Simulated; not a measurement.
# Molecular dynamics of Zr$_{2}$Cd

The input (input.yaml):

```yaml
accuracy: low
crystal:
  lattice:
    - [-2.252767, -2.25898, -14.451596]
    - [-4.505535, 4.51796, 0.0]
    - [4.505535, 4.51796, 0.0]
  atoms:
    - { symbol: Zr, position: [0.35007867, -0.24719058, 0.36062287] }
    - { symbol: Zr, position: [0.65823887, 0.85774239, 0.03883367] }
    - { symbol: Cd, position: [0.04492862, 0.77141885, 0.14649569] }
    - { symbol: Zr, position: [0.33110555, 0.01779634, 0.98889915] }
    - { symbol: Zr, position: [0.67280448, 0.0963762, 0.61260156] }
    - { symbol: Cd, position: [-0.03468232, -0.1746978, 0.67047702] }
    - { symbol: Zr, position: [0.81581437, 0.5203598, 0.36175031] }
    - { symbol: Zr, position: [0.16203008, 0.06994344, 0.01738861] }
    - { symbol: Cd, position: [0.51872583, -0.01773004, 0.21641918] }
    - { symbol: Zr, position: [0.81715039, -0.36174959, 0.83851308] }
    - { symbol: Zr, position: [0.17426454, -0.11124097, 0.5862802] }
    - { symbol: Cd, position: [0.49494197, 0.03935172, 0.70041875] }
    - { symbol: Zr, position: [0.3334961, 0.24993772, 0.43328761] }
    - { symbol: Zr, position: [0.65231878, 1.29646415, 0.06099856] }
    - { symbol: Cd, position: [-0.0096535, 1.27818192, 0.30160223] }
    - { symbol: Zr, position: [0.32312551, 0.51712663, 0.79421903] }
    - { symbol: Zr, position: [0.65434035, 0.69587558, 0.48522931] }
    - { symbol: Cd, position: [-0.01188576, 0.44121501, 0.80730863] }
    - { symbol: Zr, position: [0.86730636, 0.14593808, 0.8539459] }
    - { symbol: Zr, position: [0.19022401, 0.45804824, 0.14288233] }
    - { symbol: Cd, position: [0.48943249, 0.50401793, 0.08809817] }
    - { symbol: Zr, position: [0.81400457, 1.01588702, 1.23383314] }
    - { symbol: Zr, position: [0.15865261, 0.39177087, 0.66313983] }
    - { symbol: Cd, position: [0.52851606, 0.47221693, 0.68581554] }
basis:
  ecutwfc: 420.0
kpoints:
  mp_grid: { grid: [1, 2, 2] }
hamiltonian:
  xc: pbe
scf:
  occupations: { method: fermi_dirac, width: 0.3 }
  lower_state_search: "off"
md:
  timestep: 3
  n_steps: 300
  ensemble: nvt_nose_hoover
  temperature: 2100.0
  initial_velocities: maxwell_boltzmann
  seed: 541993
  nose_hoover: { tau: 200.0, chain_length: 3 }
```

Run as:

```bash
$ dft run input.yaml --threads 4 --pin off --max-ram 10240MiB --backend cpu --events-out ev --progress --plain --runs-dir out
```

It goes on from the last frame of an earlier run, with new velocities.

Output, in part (step lines):

```
md step     0: t =     0.00 fs  T =  2100.0 K  F+E_penalty+E_count = -132970.93820525 eV  E_kin = 6.243258 eV  conserved = -132964.69494730 eV  (9 SCF iters)
md step     1: t =     3.00 fs  T =  2130.9 K  F+E_penalty+E_count = -132971.03035303 eV  E_kin = 6.335165 eV  conserved = -132964.69518297 eV  (8 SCF iters)
md step     2: t =     6.00 fs  T =  2171.2 K  F+E_penalty+E_count = -132971.15033007 eV  E_kin = 6.454809 eV  conserved = -132964.69546639 eV  (8 SCF iters)
md step     3: t =     9.00 fs  T =  2219.2 K  F+E_penalty+E_count = -132971.29356694 eV  E_kin = 6.597580 eV  conserved = -132964.69578118 eV  (8 SCF iters)
md step     4: t =    12.00 fs  T =  2273.2 K  F+E_penalty+E_count = -132971.45496870 eV  E_kin = 6.758324 eV  conserved = -132964.69611087 eV  (8 SCF iters)
md step     5: t =    15.00 fs  T =  2331.5 K  F+E_penalty+E_count = -132971.62917164 eV  E_kin = 6.931608 eV  conserved = -132964.69643900 eV  (4 SCF iters)
md step     6: t =    18.00 fs  T =  2392.2 K  F+E_penalty+E_count = -132971.81077249 eV  E_kin = 7.111934 eV  conserved = -132964.69675832 eV  (3 SCF iters)
md step     7: t =    21.00 fs  T =  2453.4 K  F+E_penalty+E_count = -132971.99452685 eV  E_kin = 7.293955 eV  conserved = -132964.69705778 eV  (4 SCF iters)
[... lines left out ...]
md step   300: t =   900.00 fs  T =  2116.7 K  F+E_penalty+E_count = -132976.93816687 eV  E_kin = 6.292874 eV  conserved = -132964.70122415 eV  (8 SCF iters)
```

The steps, from the saved trajectory:

| time (fs) | T (K) | potential energy less start (eV) | conserved less start (meV/atom) |
| --- | --- | --- | --- |
| 0 | 2100 | 0.000 | 0.00 |
| 30 | 2624 | -1.574 | -0.12 |
| 60 | 2832 | -2.292 | -0.10 |
| 90 | 2622 | -1.897 | -0.10 |
| 120 | 2436 | -1.649 | -0.07 |
| 150 | 2437 | -2.028 | -0.14 |
| 180 | 2239 | -1.850 | -0.09 |
| 210 | 2224 | -2.220 | -0.13 |
| 240 | 2132 | -2.350 | -0.12 |
| 270 | 2243 | -3.040 | -0.14 |
| 300 | 2598 | -4.460 | -0.15 |
| 330 | 2788 | -5.442 | -0.24 |
| 360 | 2272 | -4.285 | -0.15 |
| 390 | 2089 | -3.994 | -0.13 |
| 420 | 2435 | -5.225 | -0.21 |
| 450 | 2522 | -5.694 | -0.24 |
| 480 | 2095 | -4.625 | -0.17 |
| 510 | 2203 | -5.093 | -0.18 |
| 540 | 2707 | -6.774 | -0.30 |
| 570 | 2250 | -5.654 | -0.22 |
| 600 | 1844 | -4.633 | -0.17 |
| 630 | 1947 | -5.088 | -0.24 |
| 660 | 1944 | -5.196 | -0.19 |
| 690 | 2001 | -5.471 | -0.28 |
| 720 | 1573 | -4.269 | -0.15 |
| 750 | 1913 | -5.302 | -0.23 |
| 780 | 2318 | -6.509 | -0.31 |
| 810 | 1958 | -5.457 | -0.18 |
| 840 | 2055 | -5.753 | -0.21 |
| 870 | 2425 | -6.867 | -0.30 |
| 900 | 2117 | -6.000 | -0.26 |

The run went to its last step. The conserved energy stayed within 0.33 meV per atom of its start (net change -0.26 meV per atom), so the integration is sound. A run of 0.9 ps of so small a system gives no equilibrium averages. Limits of this set-up: coarse k mesh, low accuracy level.

Mean squared displacements from the first frame to the last, about the centre of mass: Zr 1.15 Å², Cd 0.47 Å².

Last frame:

```xyz
24
Lattice="-2.2528 -2.2590 -14.4516 -4.5055 4.5180 0.0000 4.5055 4.5180 0.0000" Properties=species:S:1:pos:R:3
Zr 1.779 -0.284 -4.888
Zr -4.438 1.772 -9.246
Cd -2.717 4.554 0.210
Zr 2.069 4.263 -4.744
Zr -0.107 2.261 -10.077
Cd 3.853 2.226 0.167
Zr -2.289 2.152 -12.102
Zr -0.248 0.531 -2.360
Cd -0.039 -0.069 -7.352
Zr 4.611 -0.295 -12.139
Zr 2.403 2.445 -2.234
Cd 2.111 1.896 -7.121
Zr -0.186 2.244 -4.671
Zr -6.622 4.106 -9.656
Cd -4.404 6.438 -0.046
Zr -0.543 6.178 -4.902
Zr -2.471 4.143 -9.659
Cd 1.545 4.875 0.051
Zr 2.425 1.443 -11.601
Zr -3.052 2.328 -2.614
Cd -2.055 1.908 -7.326
Zr -0.052 9.039 -12.064
Zr -0.231 4.518 -2.584
Cd 0.034 3.929 -7.544
```

The run took 15 min on 4 threads of Intel(R) Xeon(R) 6975P-C (Granite Rapids) (shared host), peak memory 2.9 GiB.
